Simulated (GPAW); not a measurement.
Input of a GPAW 26.7.0 run:

run.py

```python
from ase import Atoms
from ase.eos import EquationOfState
from ase.io import Trajectory
from ase.units import GPa
from gpaw import GPAW, PW

atoms = Atoms(['Mo', 'Mo', 'Mo', 'C', 'C'],
              cell=[[3.0441094874, 0.0, 0.0],
                    [-1.5220547437, 2.636276148, 0.0],
                    [0.0, 0.0, 7.35794]],
              scaled_positions=[[0.0, 0.0, 0.5],
                                [0.6666666667, 0.3333333333, 0.838543],
                                [0.3333333333, 0.6666666667, 0.161457],
                                [0.6666666667, 0.3333333333, 0.319165],
                                [0.3333333333, 0.6666666667, 0.680835]],
              pbc=True)

traj = Trajectory('eos.traj', 'w')
volumes, energies = [], []
for x in [0.94, 0.96, 0.98, 1.0, 1.02, 1.04, 1.06]:
    a = atoms.copy()
    a.set_cell(atoms.cell * x**(1 / 3), scale_atoms=True)
    calc = GPAW(mode=PW(800),
                xc='LDA',
                kpts={'size': (7, 7, 3), 'gamma': True},
                occupations={'name': 'fermi-dirac', 'width': 0.05},
                nbands=45,
                convergence={'density': 1e-05, 'energy': 1e-05},
                maxiter=150,
                txt=f'eos-{x:.2f}.txt')
    a.calc = calc
    energies.append(a.get_potential_energy(force_consistent=True))
    volumes.append(a.get_volume())
    p = -a.get_stress()[:3].mean() / GPa
    calc.write(f'eos-{x:.2f}.gpw')
    traj.write(a)
    print(f'{x:.2f} {volumes[-1]:10.4f} A^3 {energies[-1]:14.6f} eV {p:9.3f} GPa', flush=True)

v0, e0, B = EquationOfState(volumes, energies, eos='birchmurnaghan').fit()
print(f'V0 = {v0:.4f} A^3, E0 = {e0:.6f} eV, B0 = {B / GPa:.2f} GPa')
```

Potentials or basis: the program's PAW data sets (release 1.2.1) made for this functional, pw.

Launch:

```console
$ OMP_NUM_THREADS=1 python run.py
```

Problem. Predict the bulk modulus at fixed shape and positions.

Solution. 344 GPa.

Problem. What does it give for the pressure derivative of the bulk modulus?

Solution. 4.3.

Problem. Predict the equilibrium volume.

Solution. 11.15 Å³/atom.

Energy against volume, from the lowest point:
| volume (Å³/atom) | energy (meV/atom) |
| --- | --- |
| 11.101 | 0.00 |
| 11.337 | 2.92 |
| 11.573 | 15.70 |
| 11.810 | 37.30 |
| 12.046 | 66.77 |
| 12.282 | 103.30 |
| 12.518 | 146.12 |

Caveat: the cell was scaled at fixed shape and fractional positions, which overstates the stiffness of a crystal with free parameters, most of all of layers and chains.

Time and hardware: the LDA equation of state behind this (5 atoms in its input) took 7.2 min on one thread of Arm Neoverse V2. The host was shared, so the time is rough.
